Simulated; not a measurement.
Program: an electronic-structure code.

Input file:

```yaml
accuracy: low
crystal:
  lattice:
    - [-2.2284, -3.859702, 0.0]
    - [6.6852, -3.859702, 0.0]
    - [0.0, 0.0, 5.1254]
  atoms:
    - { symbol: Li, position: [-0.03410302, 0.3139609, -0.00319362] }
    - { symbol: Li, position: [-0.022934, 0.6513083, 0.5289035] }
    - { symbol: Li, position: [-0.01215922, 0.66314862, -0.04448456] }
    - { symbol: Li, position: [0.0429961, 0.34492867, 0.51036247] }
    - { symbol: C, position: [0.48698394, 0.53712262, 0.24381325] }
    - { symbol: C, position: [0.49225434, 0.47389914, 0.70519506] }
    - { symbol: O, position: [0.35060404, 0.67439209, 0.16166792] }
    - { symbol: O, position: [0.20738949, 0.47770157, 0.74475526] }
    - { symbol: O, position: [0.3553911, 0.40007159, 0.279584] }
    - { symbol: O, position: [0.140375, 0.84509044, 0.75521433] }
    - { symbol: O, position: [0.79041436, 0.50678058, 0.2458568] }
    - { symbol: O, position: [0.19609279, 0.13881128, 0.78976876] }
    - { symbol: Li, position: [0.52713788, 0.84594124, -0.0116332] }
    - { symbol: Li, position: [0.44142629, 0.15644492, 0.49677301] }
    - { symbol: Li, position: [0.58176733, 0.19127101, -0.02698019] }
    - { symbol: C, position: [-0.03450492, 0.00591083, 0.26304043] }
    - { symbol: C, position: [0.04979313, 0.00078903, 0.78826594] }
    - { symbol: O, position: [0.81892928, 0.12794144, 0.32493052] }
    - { symbol: O, position: [0.77295984, 0.00317378, 0.83623452] }
    - { symbol: O, position: [0.82623639, 0.85745218, 0.25261304] }
    - { symbol: O, position: [0.67012969, 0.33624394, 0.71246527] }
    - { symbol: O, position: [0.25883991, -0.00670224, 0.24547937] }
    - { symbol: O, position: [0.60627963, 0.62559296, 0.67299236] }
basis:
  ecutwfc: 420.0
kpoints:
  mp_grid: { grid: [2, 2, 2] }
hamiltonian:
  xc: pbe
scf:
  occupations: { method: fermi_dirac, width: 0.05 }
  lower_state_search: "off"
  max_iter: 89
md:
  timestep: -0.5
  n_steps: 25
  ensemble: nvt_langevin
  temperature: 1950.0
  initial_velocities: maxwell_boltzmann
  seed: 825968
  friction: 1.0
```

Launched with:

```bash
$ dft run input.yaml --threads 1 --pin off --max-ram 3072MiB --backend cpu --events-out ev --progress --plain --runs-dir out
```

Task: Does this input run?

Result: The input was rejected before any iteration.

```
Error: invalid value for `md.timestep`: must be finite and > 0; got -0.5 fs
```

Time and hardware: the PBE dynamics run behind this (23 atoms in its input) lasted 0.03 s of wall time on one thread of Arm Neoverse V1. The host was shared, so the time is rough. The program was a development build.
